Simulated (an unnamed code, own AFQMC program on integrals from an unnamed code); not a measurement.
# CH₄Ge (singlet): AFQMC on the coupled-cluster ladder at scale of all distances = 1.980, 6-31G

Aim: compute CH₄Ge (singlet) with auxiliary-field quantum Monte Carlo on the same integrals as coupled cluster, and set the energies side by side.

Program: unnamed code, Gaussian basis, and an in-house AFQMC program on its integrals; all values are calculated. Level of theory: 6-31G, frozen cores. These are calculated values, not measurements.

To be run: PBE (unrestricted); r2SCAN (unrestricted); PBE0 (unrestricted); B3LYP (unrestricted); wB97M-V (unrestricted); B2PLYP (unrestricted); CCSD(T) on RHF; CCSDT(Q) on RHF; Phaseless AFQMC, single-determinant trial on RHF; UHF; CCSD(T) on UHF; Phaseless AFQMC, CISD trial on UHF; Phaseless AFQMC, single-determinant trial on UHF.

5 further runs of the same task are left out: 5 that didn't finish.

### Step 1. The system

The geometry derives from a PBE0/def2-TZVP stationary point (not a proven minimum). All distances are scaled together. No spin-orbit coupling is included. The filled d shell of Ge may be among the frozen orbitals whatever the setting's name suggests; the logs give the count.

6 atoms, charge 0, spin multiplicity 1.

Atoms are counted from 1 here; the program's logs count them from 0.

No contacts short enough for the rule that draws bonds.

### Step 2. PBE (unrestricted)

File in.yaml:

```yaml
crystal:
  periodic: [false, false, false]
  atoms:
    - {symbol: Ge, position_ang: [0.000000, 0.028391, 0.543197]}
    - {symbol: C, position_ang: [0.000000, -0.294327, -3.329978]}
    - {symbol: H, position_ang: [0.000003, 2.784137, 1.867360]}
    - {symbol: H, position_ang: [2.470125, -1.522022, 1.434878]}
    - {symbol: H, position_ang: [-2.470129, -1.522016, 1.434878]}
    - {symbol: H, position_ang: [0.000002, 1.721040, -4.203829]}
basis:
  gaussian: {orbitals: 6-31G}
magnetization: {spin_polarized: true, initial_magnetization: 0}
hamiltonian: {xc: {name: PBE}}
output: {orbitals: {seedname: orbitals}}
```

The run is started by

```console
$ dft run in.yaml --threads 1 --pin off --events-out ev --progress --plain --max-ram 1382MiB
```

The log of the run:

```text
Functional definition: PBE
  name "PBE"
  cite "Perdew, Burke & Ernzerhof, Phys. Rev. Lett. 77, 3865 (1996) doi:10.1103/PhysRevLett.77.3865"
  parent pbe
  parameter kappa = 0.804
  parameter beta = 0.06672455060314922
  exchange = pbe_x(kappa = kappa, mu = beta*pi^2/3)
  correlation = pbe_c(beta = beta)
520 factors; integrals over basis functions are off by at most 2.5e-4 eV
mean field evaluation 1: about -57566.0413 eV, gradient 2.8e1 eV
mean field evaluation 2: about -57378.2557 eV, gradient 1.1e2 eV
mean field evaluation 4: about -57409.4048 eV, gradient 9.7e1 eV
mean field evaluation 8: about -57580.5113 eV, gradient 7.2e-1 eV
mean field evaluation 16: about -57580.5359 eV, gradient 7.0e-6 eV
mean field evaluation 32: about -57581.8185 eV, gradient 1.8e-5 eV
mean field evaluation 64: about -57581.5210 eV, gradient 2.4e-3 eV
mean field evaluation 96: about -57581.4785 eV, gradient 1.2e-4 eV
mean field evaluation 128: about -57581.2863 eV, gradient 5.0e-1 eV
mean field evaluation 160: about -57581.8185 eV, gradient 2.3e-6 eV
mean field evaluation 192: about -57580.9526 eV, gradient 3.5e-2 eV
mean field evaluation 224: about -57580.3595 eV, gradient 6.6e-2 eV
mean field evaluation 256: about -57579.5769 eV, gradient 3.8e0 eV
mean field evaluation 288: about -57581.6399 eV, gradient 2.9e0 eV
mean field evaluation 320: about -57580.8791 eV, gradient 1.5e0 eV
mean field evaluation 352: about -57581.5833 eV, gradient 1.5e-1 eV
mean field -57581.81850494 eV, -2116.0927996982 hartree, gradient 5.2e-6 eV, S^2 2.556634; 21 other end points of the search recorded, 0 dependent functions left out
reference -57581.81855503 eV, -2116.0928015388 hartree; 21, 21 occupied and 25, 25 virtual orbitals, 520 factors
Total energy: -57581.81855503 eV, -2116.0928015388 hartree
```

Wall time 18 s (1 thread of Intel Xeon Platinum 8488C (Sapphire Rapids), shared host).

From the report: ⟨S²⟩ of the determinant 2.557 (pure singlet: 0.00). The determinant is far from a pure spin state, so its energy mixes those of several spin states (harmless only where they are near-degenerate, as at dissociation).

### Step 3. r2SCAN (unrestricted)

in.yaml: that of step 2 with these lines changed.

```diff
@@ -12,3 +12,2 @@
 magnetization: {spin_polarized: true, initial_magnetization: 0}
-hamiltonian: {xc: {name: PBE}}
-output: {orbitals: {seedname: orbitals}}
+hamiltonian: {xc: {name: r2SCAN}}
```

The command is unchanged.

The log of the run, cut to the lines that bear on the results:

```text
Functional definition: r2SCAN
  name "r2SCAN"
  cite "Furness, Kaplan, Ning, Perdew & Sun, J. Phys. Chem. Lett. 11, 8208 (2020) doi:10.1021/acs.jpclett.0c02405"
  cite "Furness, Kaplan, Ning, Perdew & Sun, J. Phys. Chem. Lett. 11, 9248 (2020) doi:10.1021/acs.jpclett.0c03077"
  parent r2scan
[...]
520 factors; integrals over basis functions are off by at most 2.5e-4 eV
[...]
mean field -57590.82843658 eV, -2116.4239085787 hartree, gradient 5.9e-6 eV, S^2 2.870489; 23 other end points of the search recorded, 0 dependent functions left out
reference -57590.82845197 eV, -2116.4239091444 hartree; 21, 21 occupied and 25, 25 virtual orbitals, 520 factors
Total energy: -57590.82845197 eV, -2116.4239091444 hartree
```

Run time: 61 s. Hardware: 1 thread of Intel Xeon Platinum 8488C (Sapphire Rapids), shared host.

From the report: ⟨S²⟩ of the determinant 2.870 (pure singlet: 0.00). The determinant is far from a pure spin state, so its energy mixes those of several spin states (harmless only where they are near-degenerate, as at dissociation).

### Step 4. PBE0 (unrestricted)

in.yaml: that of step 3 with these lines changed.

```diff
@@ -12,2 +12,3 @@
 magnetization: {spin_polarized: true, initial_magnetization: 0}
-hamiltonian: {xc: {name: r2SCAN}}
+hamiltonian: {xc: {name: PBE0}}
+output: {orbitals: {seedname: orbitals}}
```

Launched as before.

The log of the run, cut to the lines that bear on the results:

```text
Functional definition: PBE0
  name "PBE0"
  cite "Adamo & Barone, J. Chem. Phys. 110, 6158 (1999) doi:10.1063/1.478522"
  cite "Perdew, Burke & Ernzerhof, Phys. Rev. Lett. 77, 3865 (1996) doi:10.1103/PhysRevLett.77.3865"
  parent pbe
[...]
520 factors; integrals over basis functions are off by at most 2.5e-4 eV
[...]
mean field -57583.27452489 eV, -2116.1463074443 hartree, gradient 3.1e-6 eV, S^2 2.999393; 22 other end points of the search recorded, 0 dependent functions left out
reference -57583.27456337 eV, -2116.1463088585 hartree; 21, 21 occupied and 25, 25 virtual orbitals, 520 factors
Total energy: -57583.27456337 eV, -2116.1463088585 hartree
```

Run time: 27 s. Hardware: 1 thread of Intel Xeon Platinum 8488C (Sapphire Rapids), shared host.

From the report: ⟨S²⟩ of the determinant 2.999 (pure singlet: 0.00). The determinant is far from a pure spin state, so its energy mixes those of several spin states (harmless only where they are near-degenerate, as at dissociation).

### Step 5. B3LYP (unrestricted)

in.yaml: that of step 4 with these lines changed.

```diff
@@ -12,3 +12,2 @@
 magnetization: {spin_polarized: true, initial_magnetization: 0}
-hamiltonian: {xc: {name: PBE0}}
-output: {orbitals: {seedname: orbitals}}
+hamiltonian: {xc: {name: B3LYP}}
```

Same command.

The log of the run, cut to the lines that bear on the results:

```text
Functional definition: B3LYP
  name "B3LYP"
  cite "Stephens, Devlin, Chabalowski & Frisch, J. Phys. Chem. 98, 11623 (1994) doi:10.1021/j100096a001"
  cite "Becke, Phys. Rev. A 38, 3098 (1988) doi:10.1103/PhysRevA.38.3098"
  cite "Lee, Yang & Parr, Phys. Rev. B 37, 785 (1988) doi:10.1103/PhysRevB.37.785"
  cite "Vosko, Wilk & Nusair, Can. J. Phys. 58, 1200 (1980) doi:10.1139/p80-159"
[...]
520 factors; integrals over basis functions are off by at most 2.5e-4 eV
[...]
mean field -57593.67205844 eV, -2116.5284097546 hartree, gradient 4.4e-6 eV, S^2 2.664213; 18 other end points of the search recorded, 0 dependent functions left out
reference -57593.67238309 eV, -2116.5284216851 hartree; 21, 21 occupied and 25, 25 virtual orbitals, 520 factors
Total energy: -57593.67238309 eV, -2116.5284216851 hartree
```

Run time: 18 s. Hardware: 1 thread of Intel Xeon Platinum 8488C (Sapphire Rapids), shared host.

From the report: ⟨S²⟩ of the determinant 2.664 (pure singlet: 0.00). The determinant is far from a pure spin state, so its energy mixes those of several spin states (harmless only where they are near-degenerate, as at dissociation).

### Step 6. wB97M-V (unrestricted)

in.yaml: that of step 5 with these lines changed.

```diff
@@ -12,2 +12,3 @@
 magnetization: {spin_polarized: true, initial_magnetization: 0}
-hamiltonian: {xc: {name: B3LYP}}
+hamiltonian: {xc: {name: wB97M-V}}
+output: {orbitals: {seedname: orbitals}}
```

Launched as before.

The log of the run, cut to the lines that bear on the results:

```text
Functional definition: wB97M-V
  name "wB97M-V"
  cite "Mardirossian & Head-Gordon, J. Chem. Phys. 144, 214110 (2016) doi:10.1063/1.4952647"
  cite "Becke, J. Chem. Phys. 107, 8554 (1997) doi:10.1063/1.475007"
  cite "Vydrov & Van Voorhis, J. Chem. Phys. 133, 244103 (2010) doi:10.1063/1.3521275"
  # Of w^i u^j: cxij and so on, Table III.
[...]
  gx(w, u) = 1 - cx + cx01*u + cx10*w
  gss(w, u) = css00 + css04*u^4 + css10*w + css20*w^2 + css43*w^4*u^3
  gos(w, u) = cos00 + cos10*w + (cos20 + cos21*u)*w^2 + (cos60 + cos61*u)*w^6
[...]
      + integral(e_c_pw_mod_opposite_spin*gos(b97_w_opposite, b97_u_opposite)) + vv10(b, c)
520 factors; integrals over basis functions are off by at most 2.5e-4 eV
153 factors; integrals over basis functions are off by at most 2.0e-5 eV
[...]
mean field -57587.49824334 eV, -2116.3015262343 hartree, gradient 6.1e-6 eV, S^2 3.017931; 9 other end points of the search recorded, 0 dependent functions left out
reference -57587.49829017 eV, -2116.3015279556 hartree; 21, 21 occupied and 25, 25 virtual orbitals, 520 factors
Total energy: -57587.49829017 eV, -2116.3015279556 hartree
```

It took 56 s on 1 thread of Intel Xeon Platinum 8488C (Sapphire Rapids), shared host; peak memory 0.25 GiB.

From the report: ⟨S²⟩ of the determinant 3.018 (pure singlet: 0.00). The determinant is far from a pure spin state, so its energy mixes those of several spin states (harmless only where they are near-degenerate, as at dissociation).

### Step 7. B2PLYP (unrestricted)

in.yaml: that of step 6 with these lines changed.

```diff
@@ -12,3 +12,3 @@
 magnetization: {spin_polarized: true, initial_magnetization: 0}
-hamiltonian: {xc: {name: wB97M-V}}
-output: {orbitals: {seedname: orbitals}}
+hamiltonian: {xc: {name: B2PLYP}}
+correlation: {electrons: outside_noble_gas}
```

Same command.

The log of the run, cut to the lines that bear on the results:

```text
Functional definition: B2PLYP
  name "B2PLYP"
  cite "Grimme, J. Chem. Phys. 124, 034108 (2006) doi:10.1063/1.2148954"
  cite "Becke, Phys. Rev. A 38, 3098 (1988) doi:10.1103/PhysRevA.38.3098"
  cite "Lee, Yang & Parr, Phys. Rev. B 37, 785 (1988) doi:10.1103/PhysRevB.37.785"
[...]
520 factors; integrals over basis functions are off by at most 2.5e-4 eV
[...]
mean field -57578.42928948 eV, -2115.9682483271 hartree, gradient 1.9e-6 eV, S^2 3.251547; 16 other end points of the search recorded, 0 dependent functions left out
15 core orbitals not correlated: weight in the atoms' cores, before any rotation towards them, 1.000 or more for the frozen orbitals, at most 0.000 for the correlated occupied ones
reference -57578.42949848 eV, -2115.9682560079 hartree; 6, 6 occupied and 25, 25 virtual orbitals, 520 factors
second order -1.93011042 eV of doubles, -0.00000000 eV of singles
Total energy: -57578.95062829 eV, -2115.9874071753 hartree
```

It took 19 s on 1 thread of Intel Xeon Platinum 8488C (Sapphire Rapids), shared host.

From the report: ⟨S²⟩ of the determinant 3.252 (pure singlet: 0.00). The determinant is far from a pure spin state, so its energy mixes those of several spin states (harmless only where they are near-degenerate, as at dissociation).

### Step 8. CCSD(T) on RHF

in.yaml: that of step 7 with these lines changed.

```diff
@@ -11,4 +11,3 @@
   gaussian: {orbitals: 6-31G}
-magnetization: {spin_polarized: true, initial_magnetization: 0}
-hamiltonian: {xc: {name: B2PLYP}}
-correlation: {electrons: outside_noble_gas}
+magnetization: {spin_polarized: false}
+correlation: {method: ccsd_t, electrons: outside_noble_gas, hamiltonian_folder: ham}
```

Launched as before.

The log of the run, cut to the lines that bear on the results:

```text
Functional definition: HF
  name "HF"
  cite "Fock, Z. Phys. 61, 126 (1930) doi:10.1007/BF01340294"
  parent pbe
[...]
520 factors; integrals over basis functions are off by at most 2.5e-4 eV
[...]
mean field -57532.75951661 eV, -2114.2899151304 hartree, gradient 2.2e-6 eV, S^2 0.000000; 20 other end points of the search recorded, 0 dependent functions left out; unrestricted orbitals would lower it
[...]
determinant -57532.75951661 eV, -2114.2899151304 hartree, with singles and doubles -57543.00134550 eV, -2114.6662953998 hartree
determinant -57531.87315359 eV, -2114.2573418903 hartree, with singles and doubles -57541.94888346 eV, -2114.6276181335 hartree
determinant -57531.78375277 eV, -2114.2540564706 hartree, with singles and doubles -57541.94216099 eV, -2114.6273710872 hartree
determinant -57531.75963981 eV, -2114.2531703359 hartree, with singles and doubles -57541.18516309 eV, -2114.5995519274 hartree
[...]
unrestricted determinant -57543.16196919 eV, -2114.6721982118 hartree, S^2 3.6196
15 core orbitals not correlated: weight in the atoms' cores, before any rotation towards them, 1.000 or more for the frozen orbitals, at most 0.000 for the correlated occupied ones
reference -57532.75951661 eV, -2114.2899151304 hartree; 6, 6 occupied and 25, 25 virtual orbitals, 520 factors
second order -8.40425999 eV of doubles, -0.00000000 eV of singles
cycle   1  -7.26034556 eV  change    -2.1e0 eV  update   2.4e-1
[...]
the amplitudes didn't converge, or were refused; trying again from the screening CCSD amplitudes
[...]
cycle 138  -14.13548261 eV  change    4.9e-6 eV  update   1.3e-6
perturbative correction -5.82776724 eV, -0.2141664957 hartree
WARN: the results are in doubt because among natural orbitals the method converges to other amplitudes
WARN: the results are in doubt because a second pair is broken (1.04)
Total energy: -57552.72276646 eV, -2115.0235510307 hartree
In doubt: a second pair is broken (1.04)
In doubt: among natural orbitals the method converges to other amplitudes
```

Run time: 14 s. Hardware: 1 thread of Intel Xeon Platinum 8488C (Sapphire Rapids), shared host.

From the report: correlation -19.9632 eV; T1 0.167; largest double amplitude 0.84. Mind the lines of doubt at the end of the log.

This run also writes the integrals to the folder ham.

### Step 9. CCSDT(Q) on RHF

in.yaml: that of step 8 with these lines changed.

```diff
@@ -12,2 +12,2 @@
 magnetization: {spin_polarized: false}
-correlation: {method: ccsd_t, electrons: outside_noble_gas, hamiltonian_folder: ham}
+correlation: {method: ccsdt_q, electrons: outside_noble_gas}
```

Same command.

The log of the run, cut to the lines that bear on the results:

```text
Functional definition: HF
  name "HF"
  cite "Fock, Z. Phys. 61, 126 (1930) doi:10.1007/BF01340294"
  parent pbe
[...]
821 factors; integrals over basis functions are off by at most 6.8e-8 eV
[...]
mean field -57532.75958555 eV, -2114.2899176640 hartree, gradient 1.7e-6 eV, S^2 0.000000; 20 other end points of the search recorded, 0 dependent functions left out; unrestricted orbitals would lower it
[...]
determinant -57532.75958555 eV, -2114.2899176640 hartree, with singles and doubles -57543.00138782 eV, -2114.6662969551 hartree
determinant -57531.87327246 eV, -2114.2573462586 hartree, with singles and doubles -57541.94900069 eV, -2114.6276224415 hartree
determinant -57531.78383730 eV, -2114.2540595772 hartree, with singles and doubles -57541.94226999 eV, -2114.6273750928 hartree
determinant -57531.75978328 eV, -2114.2531756083 hartree, with singles and doubles -57541.18523438 eV, -2114.5995545472 hartree
[...]
determinant -57529.69489075 eV, -2114.1772922073 hartree, with singles and doubles -57542.01528058 eV, -2114.6300581825 hartree
unrestricted determinant -57543.16209319 eV, -2114.6722027686 hartree, S^2 3.6196
15 core orbitals not correlated: weight in the atoms' cores, before any rotation towards them, 1.000 or more for the frozen orbitals, at most 0.000 for the correlated occupied ones
reference -57532.75958555 eV, -2114.2899176640 hartree; 6, 6 occupied and 25, 25 virtual orbitals, 821 factors
second order -8.40413856 eV of doubles, -0.00000000 eV of singles
cycle   1  -7.26034312 eV  change    -2.1e0 eV  update   2.5e-1
[...]
cycle 203  -27.51332984 eV  change    1.3e-6 eV  update   1.4e-7
perturbative correction 109.79274724 eV, 4.0348090408 hartree
WARN: the results are in doubt because among natural orbitals the method converges to other amplitudes
WARN: the method's energy lies above the unrestricted determinant's, so it is not that of the lowest state
Total energy: -57450.48016816 eV, -2111.2662048456 hartree
In doubt: among natural orbitals the method converges to other amplitudes
```

Wall time 38 s (1 thread of Intel Xeon Platinum 8488C (Sapphire Rapids), shared host).

From the report: correlation 82.2794 eV; T1 0.247; largest double amplitude 1.72. Mind the lines of doubt at the end of the log.

### Step 10. Phaseless AFQMC, single-determinant trial on RHF

It reads the integrals that the CCSD(T) run on this determinant wrote.

The run is started by

```console
$ afqmc ham --method phaseless --trial hf --walkers 120 --populations 1 --least-time 40 --time-step 0.005 --steps-per-block 20 --equilibration-blocks 160 --max-blocks 600 --target-error 0.00252 --factor-cut 1e-05 --seed 3027 --taylor-order 6
```

The log of the run:

```text
orbitals 31  electrons 6 6  factors 188 of 520
reference energy -2114.28991513 Eh
energy of the start -2114.289915 Eh
 block  time / (1/Eh)  mean weight  energy / Eh
     1     0.100  1.0000  -2114.318099
     2     0.200  1.0004  -2114.337146
     3     0.300  1.0007  -2114.355393
     4     0.400  1.0021  -2114.380522
     5     0.500  1.0010  -2114.398593
     6     0.600  1.0000  -2114.407464
     7     0.700  1.0011  -2114.423541
     8     0.800  1.0009  -2114.447001
     9     0.900  1.0010  -2114.457113
    10     1.000  1.0013  -2114.466215
    20     2.000  0.9991  -2114.546787
    39     3.900  1.0017  -2114.607032
    58     5.800  1.0024  -2114.620087
    77     7.700  1.0010  -2114.599248
    96     9.600  1.0002  -2114.608700
   115    11.500  1.0006  -2114.629119
   134    13.400  1.0011  -2114.607212
   153    15.300  0.9970  -2114.583576
   172    17.200  1.0000  -2114.969687
   191    19.100  0.9981  -2114.633772
   210    21.000  0.9977  -2114.663870
   229    22.900  0.9989  -2114.610524
   248    24.800  1.0025  -2114.600472
   267    26.700  1.0018  -2114.742122
   286    28.600  0.9982  -2114.573291
   305    30.500  0.9995  -2114.620584
   324    32.400  0.9985  -2114.701904
   343    34.300  1.0066  -2114.761913
   362    36.200  0.9962  -2114.561613
   381    38.100  1.0002  -2114.593345
   400    40.000  1.0052  -2114.809114
   419    41.900  0.9986  -2114.604123
   438    43.800  1.0029  -2114.569818
   457    45.700  1.0015  -2114.586706
   476    47.600  0.9974  -2114.638251
   495    49.500  1.0010  -2114.612928
   514    51.400  0.9998  -2114.584309
   533    53.300  1.0008  -2114.659972
   552    55.200  1.0030  -2114.695342
   571    57.100  0.9984  -2114.607786
   590    59.000  0.9989  -2114.558055
   609    60.900  0.9996  -2114.614167
   628    62.800  0.9992  -2114.650903
   647    64.700  1.0032  -2114.729407
   666    66.600  1.0008  -2114.645522
   685    68.500  0.9964  -2114.591307
   704    70.400  1.0004  -2114.656905
   723    72.300  1.0011  -2114.600212
   742    74.200  1.0026  -2114.626193
blocks merged  error / Eh  count
     1  0.002409  600
     2  0.003173  300
     4  0.003976  150
     8  0.004854  75
    16  0.006155  37
    32  0.006336  18
    64  0.006437  9
energy -2114.629408 +/- 0.006336 Eh
```

Energy -57541.9976 ± 0.1724 eV. Caveats: constraint bias not in the error; error above the target; broken pairs; other amplitudes.

### Step 11. UHF

in.yaml: that of step 9 with these lines changed.

```diff
@@ -11,3 +11,4 @@
   gaussian: {orbitals: 6-31G}
-magnetization: {spin_polarized: false}
-correlation: {method: ccsdt_q, electrons: outside_noble_gas}
+magnetization: {spin_polarized: true, initial_magnetization: 0}
+hamiltonian: {xc: hf}
+output: {orbitals: {seedname: orbitals}}
```

The run is started by

```console
$ dft run in.yaml --threads 1 --pin off --events-out ev --progress --plain --max-ram 1382MiB
```

The log of the run, cut to the lines that bear on the results:

```text
Functional definition: HF
  name "HF"
  cite "Fock, Z. Phys. 61, 126 (1930) doi:10.1007/BF01340294"
  parent pbe
[...]
520 factors; integrals over basis functions are off by at most 2.5e-4 eV
[...]
mean field -57543.16196923 eV, -2114.6721982130 hartree, gradient 2.6e-6 eV, S^2 3.619597; 8 other end points of the search recorded, 0 dependent functions left out
reference -57543.16196923 eV, -2114.6721982130 hartree; 21, 21 occupied and 25, 25 virtual orbitals, 520 factors
Total energy: -57543.16196923 eV, -2114.6721982130 hartree
```

Run time: 5.5 s. Hardware: 1 thread of Intel Xeon Platinum 8488C (Sapphire Rapids), shared host.

From the report: ⟨S²⟩ of the determinant 3.620 (pure singlet: 0.00). The determinant is far from a pure spin state, so its energy mixes those of several spin states (harmless only where they are near-degenerate, as at dissociation).

(Part 1 of 2 ends here.)
